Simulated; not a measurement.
# SiO2: the band gap up the ladder of functionals, part 4 of 4

Plane waves, PAW; the cell is fixed at the r2SCAN geometry. The steps go on from the part before.

**10. LC-ωPBE**

input.yaml

```yaml
crystal:
  lattice:
    - [5.0355478357, 0.0, 0.0]
    - [-2.5177739179, 4.3609123477, 0.0]
    - [0.0, 0.0, 8.5652423455]
  atoms:
    - { symbol: Si, position: [0.6666666667, 0.3333333333, 0.9370353742] }
    - { symbol: Si, position: [0.6666666667, 0.3333333333, 0.5629646258] }
    - { symbol: Si, position: [0.3333333333, 0.6666666667, 0.0629646258] }
    - { symbol: Si, position: [0.3333333333, 0.6666666667, 0.4370353742] }
    - { symbol: O, position: [0.0, 0.4131834325, 0.0] }
    - { symbol: O, position: [0.4131834325, 0.4131834325, 0.5] }
    - { symbol: O, position: [0.5868165675, 0.0, 0.5] }
    - { symbol: O, position: [0.5868165675, 0.5868165675, 0.0] }
    - { symbol: O, position: [0.0, 0.5868165675, 0.5] }
    - { symbol: O, position: [0.6666666667, 0.3333333333, 0.75] }
    - { symbol: O, position: [0.3333333333, 0.6666666667, 0.25] }
    - { symbol: O, position: [0.4131834325, 0.0, 0.0] }
kpoints:
  mp_grid: { grid: [6, 6, 2] }
hamiltonian:
  xc: lc_wpbe
scf:
  occupations: { method: fixed }
  n_extra_bands: 7
output:
  forces: true
  stress: true
  eigenvalues: true
  write_density: true
  write_potential: true
  elf: true
  volumetric_format: npy
```

Started as:

```bash
$ dft run input.yaml --threads 8 --pin off --max-ram 20275MiB --backend cpu --events-out ev --progress --plain --runs-dir out
```

Standard output:

```text
Warning: output.stress: scf.convergence.dr2_threshold = 1e-7 eV (the SCF's general default) is looser than the 1.2e-9 eV advised for a printed stress (1e-10 eV for each atom of the cell: 12). What an SCF threshold leaves in a stress goes as its square root, and in the free energy as the threshold itself, and one threshold admits the most on a small cell: of the crystals measured, under no hybrid functional and no lock of the moments, on runs that ended without the residual-converged pass, on stresses that held no estimate of that error, the worst erred by over 100 MPa in a component at 1e-7 eV an atom and by under 5 at 1e-10. Set scf.convergence.dr2_threshold to 1.2e-9 eV or tighter. The threshold is an SCF's pass mark: one that does not reach it within its budget of iterations ends unconverged, or closes short of it on a stop that the run arms, and scf.convergence.dr2_threshold's page says what that costs each kind of run
Warning: output.stress: scf.exx.energy_threshold = 1e-6 eV is looser than the 1.2e-7 eV advised for a stress under a hybrid functional (1e-8 eV for each atom of the cell: 12). Every SCF of the exchange loop can meet its threshold on dr2 while the loop round them stops early: no threshold on dr2 bounds what that leaves in the stress. Set scf.exx.energy_threshold to 1.2e-7 eV or tighter. The threshold is the loop's pass mark: a loop that does not reach it within its budget of cycles ends unconverged, and scf.exx.energy_threshold's page has the law
Warning: RAYON_NUM_THREADS=8 ignored (pool sized by the plan → 8); use --threads N
scf.n_extra_bands = 7 over 32 filled bands (N_el = 64.0): the run solves 39 bands
Engine: dft, x86_64-unknown-linux-gnu
Pseudopotentials: kind: paw
Pseudopotential: Si, paw, valence charge 4, recommended cutoff 420 eV (normal), Si.paw
Pseudopotential: O, paw, valence charge 6, recommended cutoff 420 eV (normal), O.paw
Functional definition: LC-wPBE
  parameter omega = 0.4/bohr
  exchange = pbe_x_sr(omega) + exact_x_lr(omega)
  correlation = pbe_c
davidson cushion auto → on  (no smearing: the cushion is to keep the highest requested band from converging to the state above it; pin scf.eigensolver.cushion to override)
Crystal: 12 atoms, lattice volume = 188.089 Å³
Basis set: ecut = 420 eV, 3719 PW (Γ), exchange–correlation on 72×72×120 points (8 copies of the dense FFT grid, shifted against one another)
Bands: 39, of which v1, the nominal top of the filled ones, is band 32 counted from 1 (31 counted from 0)
Symmetry: 12 space group operations
Space group: P6322 (ITA 182), of the structure as read, at distance tolerance 5.7e-5 Å
k-points: 14 of 72
Non-local potential: Si, projectors of the file, l = 0: 2, l = 1: 2, l = 2: 2
Non-local potential: O, projectors of the file, l = 0: 2, l = 1: 2, l = 2: 1
PAW form: soft (Blöchl's): semilocal exchange-correlation on the pseudo side does not see the compensation charge
PAW frozen core: Si, regenerated for the run's functional, and the local potential with it (the file was generated under x = pbe(κ = 0.804, μ = 0.2195149727645171), c = pbe(β = 0.06672455060314922))
PAW frozen core: O, regenerated for the run's functional, and the local potential with it (the file was generated under x = pbe(κ = 0.804, μ = 0.2195149727645171), c = pbe(β = 0.06672455060314922))
PAW one-centre angular grid: Si, 110 points (default); XC on 64 Gauss nodes
PAW one-centre angular grid: O, 110 points (default); XC on 96 Gauss nodes
Initial density: superposition of atomic densities (neutral atoms: chi_scale 0, normalization atom), corrected by the library's trained network
Initial wavefunctions: pseudopotential atomic-orbital guess
Functional: x = pbe(κ = 0.804, μ = 0.2195149727645171), c = pbe(β = 0.06672455060314922), warm-up for x = pbe(κ = 0.804, μ = 0.2195149727645171) + 1 (exact − pbe) at long range (ω = 0.7558904498503081 Å⁻¹), c = pbe(β = 0.06672455060314922)
SCF iter   1: F=—  HF=-7096.293359 eV  |F-HF|=—  |Δ(HF+E_count)|=         —  Δρ=9.56e-4  dr2=6.90e-4  ethr=1.77e-3  ⟨swp⟩=9.9  Hψ=3069  notcnv=0
preconditioner: auto → none  [insulator: Δε(μ)=5.614 eV  Ē_g=15.855 eV  n_scr=36 (ndim 8)  ℏωp=21.7 eV  f_vac=0.280]
SCF iter   2: F=—  HF=-7096.296933 eV  |F-HF|=—  |Δ(HF+E_count)|=   3.57e-3  Δρ=4.87e-4  dr2=1.53e-4  ethr=1.08e-6  ⟨swp⟩=7.2  Hψ=2373  notcnv=0  defer=7
SCF iter   3: F=-7096.297634 eV  HF=-7096.297523 eV  |F-HF|=1.11e-4  |Δ(HF+E_count)|=   5.89e-4  Δρ=2.24e-4  dr2=4.66e-5  ethr=2.40e-7  ⟨swp⟩=4.3  Hψ=1716  notcnv=0
SCF 1 stopped early in 3 iterations: F = -7096.297634 eV  dr2 = 4.66e-5
Initial density: handed on by an earlier stage of this run
Initial wavefunctions: those handed on with the density
Functional: x = pbe(κ = 0.804, μ = 0.2195149727645171) + 1 (exact − pbe) at long range (ω = 0.7558904498503081 Å⁻¹), c = pbe(β = 0.06672455060314922)
Exchange kernel: α = 0.0000 at short range, 1.0000 at long range (ω = 0.7559 Å⁻¹), several ranges, Wigner–Seitz truncation, v(0) = 18996.3336 eV·Å³, q-mesh 6×6×2, nearest image of the exchange supercell L = 17.13 Å, pair-density grid 27×27×48, without the augmentation charges, whose exchange is taken in its separable form by FFT convolution over the k-point mesh (sized by the pseudopotential files, none under that of scf.exx.ecutfock_ratio: 2, 30×30×60 at the most), smooth part of the exact exchange by density-matrix convolution
Frozen-core exchange: fock
SCF iter   1: F=—  HF=-7110.058168 eV  |F-HF|=—  |Δ(HF+E_count)|=         —  Δρ=4.14e-3  dr2=3.74e-2  ethr=7.28e-7  ⟨swp⟩=10.9  Hψ=3603  notcnv=0
preconditioner: auto → none  [insulator: Δε(μ)=12.937 eV  Ē_g=24.243 eV  n_scr=36 (ndim 8)  ℏωp=21.7 eV  f_vac=0.279]
SCF iter   2: F=—  HF=-7110.045068 eV  |F-HF|=—  |Δ(HF+E_count)|=   1.31e-2  Δρ=1.97e-3  dr2=2.12e-2  ethr=7.28e-7  ⟨swp⟩=5.5  Hψ=2373  notcnv=0  defer=1
SCF iter   3: F=—  HF=-7110.141058 eV  |F-HF|=—  |Δ(HF+E_count)|=   9.60e-2  Δρ=1.58e-3  dr2=5.70e-3  ethr=7.28e-7  ⟨swp⟩=5.6  Hψ=2464  notcnv=0
SCF iter   4: F=—  HF=-7110.139785 eV  |F-HF|=—  |Δ(HF+E_count)|=   1.27e-3  Δρ=4.89e-4  dr2=1.67e-3  ethr=7.28e-7  ⟨swp⟩=4.1  Hψ=2108  notcnv=0
SCF iter   5: F=—  HF=-7110.147126 eV  |F-HF|=—  |Δ(HF+E_count)|=   7.34e-3  Δρ=4.54e-4  dr2=4.92e-4  ethr=2.90e-7  ⟨swp⟩=5.1  Hψ=2215  notcnv=0
iter 6 solved again at ethr=7.64e-9 eV; its pass at ethr=2.90e-7 eV (dr2=4.89e-6 eV) is discarded
SCF iter   6: F=—  HF=-7110.147004 eV  |F-HF|=—  |Δ(HF+E_count)|=   1.22e-4  Δρ=6.31e-5  dr2=1.31e-4  ethr=7.64e-9  ⟨swp⟩=3.6  Hψ=3086  notcnv=0  defer=1
SCF iter   7: F=-7110.147591 eV  HF=-7110.147611 eV  |F-HF|=2.01e-5  |Δ(HF+E_count)|=   6.07e-4  Δρ=1.27e-4  dr2=3.74e-5  ethr=7.64e-9  ⟨swp⟩=6.9  Hψ=2423  notcnv=0  defer=4
SCF 2 stopped early in 7 iterations: F = -7110.147591 eV  dr2 = 3.74e-5
  Residual-converged pass: ⟨swp⟩=3.1  Hψ=1554  notcnv=0  max |occ|·‖R‖ = 6.6e-6 eV (tolerance 6.7e-6 eV)  dr2=3.75e-5  dr2_onsite=2.44e-6  max |Δocc| = 0.0e0
hybrid outer 1: dexx = +1.376e-1 eV, tail = 1.95e-4 eV
Exchange kernel: α = 0.0000 at short range, 1.0000 at long range (ω = 0.7559 Å⁻¹), several ranges, Wigner–Seitz truncation, v(0) = 18996.3336 eV·Å³, q-mesh 6×6×2, nearest image of the exchange supercell L = 17.13 Å, pair-density grid 27×27×48, without the augmentation charges, whose exchange is taken in its separable form by FFT convolution over the k-point mesh (sized by the pseudopotential files, none under that of scf.exx.ecutfock_ratio: 2, 30×30×60 at the most), smooth part of the exact exchange by density-matrix convolution
Frozen-core exchange: fock
SCF iter   1: F=—  HF=-7110.147044 eV  |F-HF|=—  |Δ(HF+E_count)|=         —  Δρ=8.67e-5  dr2=1.10e-5  ethr=1.52e-6  ⟨swp⟩=4.2  Hψ=1317  notcnv=0
preconditioner: auto → none  [insulator: Δε(μ)=13.038 eV  Ē_g=24.233 eV  n_scr=36 (ndim 8)  ℏωp=21.7 eV  f_vac=0.287]
SCF iter   2: F=—  HF=-7110.147043 eV  |F-HF|=—  |Δ(HF+E_count)|=   6.16e-7  Δρ=2.45e-5  dr2=2.11e-6  ethr=1.46e-8  ⟨swp⟩=5.1  Hψ=1843  notcnv=0  defer=7
SCF iter   3: F=—  HF=-7110.147050 eV  |F-HF|=—  |Δ(HF+E_count)|=   6.87e-6  Δρ=1.67e-5  dr2=3.29e-7  ethr=4.79e-10  ⟨swp⟩=6.3  Hψ=2290  notcnv=0  defer=1
SCF iter   4: F=—  HF=-7110.147050 eV  |F-HF|=—  |Δ(HF+E_count)|=   3.85e-7  Δρ=6.65e-6  dr2=5.00e-8  ethr=3.60e-10  ⟨swp⟩=5.7  Hψ=1640  notcnv=0
SCF iter   5: F=—  HF=-7110.147050 eV  |F-HF|=—  |Δ(HF+E_count)|=   5.89e-8  Δρ=2.43e-6  dr2=9.08e-9  ethr=5.62e-11  ⟨swp⟩=5.9  Hψ=1909  notcnv=0  defer=3
SCF iter   6: F=-7110.147050 eV  HF=-7110.147050 eV  |F-HF|=1.41e-9  |Δ(HF+E_count)|=   3.23e-9  Δρ=1.12e-6  dr2=1.63e-9  ethr=1.30e-11  ⟨swp⟩=5.8  Hψ=1429  notcnv=0  defer=9
SCF 3 converged in 6 iterations: F = -7110.147050 eV  dr2 = 1.63e-9
  Residual-converged pass: ⟨swp⟩=3.0  Hψ=1447  notcnv=0  max |occ|·‖R‖ = 1.1e-6 eV (tolerance 1.1e-6 eV)  dr2=1.70e-9  dr2_onsite=1.44e-10  max |Δocc| = 0.0e0
hybrid outer 2: dexx = +1.064e-5 eV, tail = 1.12e-7 eV, Δε = 6.49e-3 eV (about 2.04e-4 eV left of the loop's levels), ΔF = 9.68e-3 eV/Å (tail 1.29e-3)
Exchange kernel: α = 0.0000 at short range, 1.0000 at long range (ω = 0.7559 Å⁻¹), several ranges, Wigner–Seitz truncation, v(0) = 18996.3336 eV·Å³, q-mesh 6×6×2, nearest image of the exchange supercell L = 17.13 Å, pair-density grid 27×27×48, without the augmentation charges, whose exchange is taken in its separable form by FFT convolution over the k-point mesh (sized by the pseudopotential files, none under that of scf.exx.ecutfock_ratio: 2, 30×30×60 at the most), smooth part of the exact exchange by density-matrix convolution
Frozen-core exchange: fock
SCF iter   1: F=—  HF=-7110.147051 eV  |F-HF|=—  |Δ(HF+E_count)|=         —  Δρ=2.01e-6  dr2=4.53e-9  ethr=8.73e-10  ⟨swp⟩=4.9  Hψ=1416  notcnv=0
SCF iter   2: F=-7110.147051 eV  HF=-7110.147051 eV  |F-HF|=2.73e-12  |Δ(HF+E_count)|=   1.61e-9  Δρ=7.56e-7  dr2=3.00e-10  ethr=6.60e-12  ⟨swp⟩=5.9  Hψ=1948  notcnv=0  defer=1
SCF 4 converged in 2 iterations: F = -7110.147051 eV  dr2 = 3.00e-10
  Residual-converged pass: ⟨swp⟩=2.3  Hψ=1077  notcnv=0  max |occ|·‖R‖ = 1.5e-6 eV (tolerance 1.6e-6 eV)  dr2=3.01e-10  dr2_onsite=1.05e-10  max |Δocc| = 0.0e0
hybrid outer 3: dexx = +4.683e-9 eV, tail = 1.00e-9 eV, Δε = 6.47e-5 eV (about 7.12e-6 eV left of the loop's levels), ΔF = 4.55e-5 eV/Å (tail 7.99e-5)
WARN: The input density's exchange-correlation potential varies sharply where the density is thin. Do not read a vacuum level from v_tot or v_xc, or from such a field of the output density. On a cell that repeats whose density bears no net charge and no dipole along the vacuum's axis use v_es (v_loc + v_h of the components); under efield.dipole_correction with no amplitude use v_es + v_field, which holds any external_charges[].barrier, or the levels of the report's work_function block, which leave it out; under a non-zero efield.amplitude the vacuum is tilted and has no level; on a cell that repeats and bears such a dipole with no correction it is tilted too, and efield.dipole_correction with no amplitude gives each side of its ramp a level where efield: is served; in a cell that repeats whose density bears a net charge (total_charge, or a fill off its count) it is curved and has none; of a slab under crystal.periodic whose density bears no net charge use v_es, which has a level on each side, short of where the two are joined; of another it falls or rises all the way out and has none; of a slab beside external_charges read slab_vacuum_level instead, which it has where they leave it neutral. The grid or the basis barely resolves most such structure, and the values can differ between equally converged runs; as a rule a tighter scf.convergence.dr2_threshold does not remove it. Where the density itself ripples (under the LDA too) a higher basis.ecutwfc lessens it. The files hold the spikes' plane waves up to the density's cutoff. Files: v_tot and the like, and their columns of v_z.tsv (output.write_potential); v_xc and the like, and their columns of v_comp_z.tsv (output.write_potential_components); where files of the output density stand in their place, no point of their own thin density is over the threshold below, and this is of outcome.potential() and, of a run that writes arrays (npy), the arrays of these names. Measured: with its Gaussian average of σ = 0.25 Å subtracted twice, the exchange-correlation potential is over 0.1 eV at 2 of the grid points where the equally averaged density (valence and model cores) is under 1e-3 e/Å³, and 13.2 eV at the most among them, at an averaged density of 9.7e-4 e/Å³. See output.write_potential in the manual, Limitations
hybrid SCF converged: 3 outer / 15 inner (+3 warm-up), last move |dexx| = 4.68e-9 eV, tail = 1.00e-9 eV
Stability not checked: this state was not tested for a lower state beside it, because the functional holds exact exchange (a hybrid, or Hartree-Fock), whose exchange loop this test does not read (fock_operator; see scf.lower_state_search)
Free energy (F): -7110.147051 eV
Frozen-core exchange: fock
Harris-Foulkes:  -7110.147051 eV  (|F-HF|=2.73e-12)
Internal energy: -7110.147051 eV  (E = F + TS)
E sigma→0 (E₀):  -7110.147051 eV
Fermi energy:    -3.843925 eV
--- Per-component energies (eV) ---
  E_band       = -732.304073
  E_kinetic    = 1614.641393
  E_local      = -4932.129400  (includes V_loc(G=0)·N_el)
  E_nonlocal   = 480.015927
  E_hartree    = 1849.836646
  E_xc         = -495.473550
  E_vxc        = -643.991621  (∫ρ·V_xc dr)
  E_exx        = -344.063396  (= α·E_x^exact, valence–valence)
  E_paw        = -3317.648105  (= ΣΔE_a)
  E_vpaw       = -262.407790  (= ΣTr[D̂ρ^β])
  E_aug_tail   = 0.021303  (compensation charges beyond the density's cutoff)
  E_ewald      = -1965.352459
  E_core_change = 0.004590  (= ΣΔE_core)
  E_smearing   = -0.000000  (= −TS)
  E_closure    = 0.000000  (closes the sum)
  Σ components = -7110.147051   (vs F -7110.147051, Δ=-9.09e-13)
--- Forces (eV/Å), atoms counted from 1 ---
  atom   1  Si     0.00000000    -0.00000000     0.00676202
  atom   2  Si     0.00000000    -0.00000000    -0.00676202
  atom   3  Si    -0.00000000     0.00000000    -0.00676202
  atom   4  Si    -0.00000000     0.00000000     0.00676202
  atom   5  O     -0.02836713     0.04913330     0.00000000
  atom   6  O      0.02836713     0.04913330    -0.00000000
  atom   7  O     -0.05673425    -0.00000000     0.00000000
  atom   8  O     -0.02836713    -0.04913330    -0.00000000
  atom   9  O      0.02836713    -0.04913330     0.00000000
  atom  10  O      0.00000000    -0.00000000     0.00000000
  atom  11  O     -0.00000000     0.00000000     0.00000000
  atom  12  O      0.05673425     0.00000000     0.00000000
  max |Σ_I F_I| component: 1.73e-17 eV/Å
--- Stress (GPa, compression-positive) ---
       -0.145528       0.000000      -0.000000
        0.000000      -0.145528      -0.000000
        0.000000      -0.000000      -0.046224
  P = ⅓ Tr σ = -0.1124 GPa (-1.124 kbar)
--- Band table (eV; the first three rows and the last of 14) ---
  k-point 0: bands = ["-25.0024", "-24.5419", "-23.3801", "-22.6064", "-22.5847", "-22.5847", "-22.5691", "-22.5691", "-14.5289", "-13.0716", "-10.8193", "-10.2016", "-10.1768", "-10.1768", "-9.9154", "-9.9154", "-7.4085", "-6.8835", "-6.8835", "-6.3887", "-6.3887", "-6.0455", "-6.0455", "-6.0051", "-5.8407", "-5.8407", "-4.7619", "-4.7295", "-4.7295", "-4.7005", "-3.8649", "-3.8649", "9.1943", "11.7861", "11.9837", "12.9567", "13.6467", "13.6467", "14.1634"]
  k-point 1: bands = ["-24.8155", "-24.8155", "-22.9566", "-22.9566", "-22.5794", "-22.5794", "-22.5744", "-22.5744", "-13.8929", "-13.8929", "-10.4256", "-10.4256", "-10.1800", "-10.1800", "-9.9065", "-9.9065", "-6.7462", "-6.7462", "-6.7138", "-6.7138", "-6.6795", "-6.6795", "-5.9222", "-5.9222", "-5.8596", "-5.8596", "-4.7257", "-4.7257", "-4.5398", "-4.5398", "-4.0117", "-4.0117", "10.0350", "10.0350", "13.3725", "13.3725", "13.6418", "13.6418", "13.7713"]
  k-point 2: bands = ["-24.9175", "-24.4480", "-23.4820", "-22.7238", "-22.6116", "-22.6041", "-22.5946", "-22.5777", "-14.3044", "-12.8597", "-11.1275", "-10.2616", "-10.1827", "-10.0050", "-9.7893", "-9.7305", "-7.4145", "-6.9768", "-6.8795", "-6.4862", "-6.3597", "-6.1940", "-6.1266", "-5.9944", "-5.8476", "-5.7939", "-5.1438", "-4.8524", "-4.6697", "-4.5550", "-4.0222", "-3.8759", "9.5715", "11.9153", "12.3777", "13.0052", "13.5204", "13.7227", "13.9528"]
  k-point 13: bands = ["-24.2334", "-24.2334", "-23.6865", "-23.6865", "-22.6410", "-22.6410", "-22.6214", "-22.6214", "-12.7706", "-12.7706", "-11.2913", "-11.2913", "-9.6232", "-9.6232", "-9.4050", "-9.4050", "-7.4488", "-7.4488", "-7.1487", "-7.1487", "-6.5044", "-6.5044", "-6.2403", "-6.2403", "-5.4416", "-5.4416", "-5.2083", "-5.2083", "-4.6101", "-4.6101", "-4.4684", "-4.4684", "12.3972", "12.3972", "12.7008", "12.7008", "12.8675", "12.8675", "14.3901"]
```

Wall time 31 s (8 threads of an x86-64 CPU, shared host); peak memory 3.8 GiB.

The LC-ωPBE gap is 13.04 eV and indirect ((0.00, -0.50, 0.00) to Γ) among the points of the k mesh, with 13.06 eV as the least direct one.

**11. The ladder**

The summary covers parts 1 to 4.

| level | gap (eV) | kind | from PBE (eV) |
| --- | --- | --- | --- |
| PBE | 5.58 | (0.00, 0.00, 0.20) to Γ | 0 |
| r2SCAN | 6.17 | (0.00, 0.00, 0.20) to Γ | +0.59 |
| HSE06 | 7.32 | (0.00, 0.00, 0.20) to Γ | +1.74 |
| PBE0 | 8.08 | (0.00, 0.00, 0.20) to Γ | +2.50 |
| LDA | 5.37 | (0.00, 0.00, 0.20) to Γ | -0.21 |
| DDH-PBE0 | 10.25 | (0.00, 0.00, 0.20) to Γ | +4.67 |
| LC-ωPBE | 13.04 | (0.00, -0.50, 0.00) to Γ, mesh only | +7.46 |

Meshes: PBE 6×6×4, r2SCAN 6×6×4, HSE06 6×6×2, PBE0 6×6×2, LDA 6×6×4, DDH-PBE0 6×6×2, LC-ωPBE 6×6×2. Gaps marked «mesh only» don't see the path that PBE's does.

In words: LDA gives the least gap, 5.37 eV, and LC-ωPBE the largest, 13.04 eV. Against HSE06, PBE is short by 1.74 eV, at 76 % of it, and r2SCAN 84 %. PBE0 lies 0.77 eV above HSE06, which differs from it by screening the long-range exchange. All values are for fixed nuclei; lattice motion, which mostly narrows measured gaps, is not included.
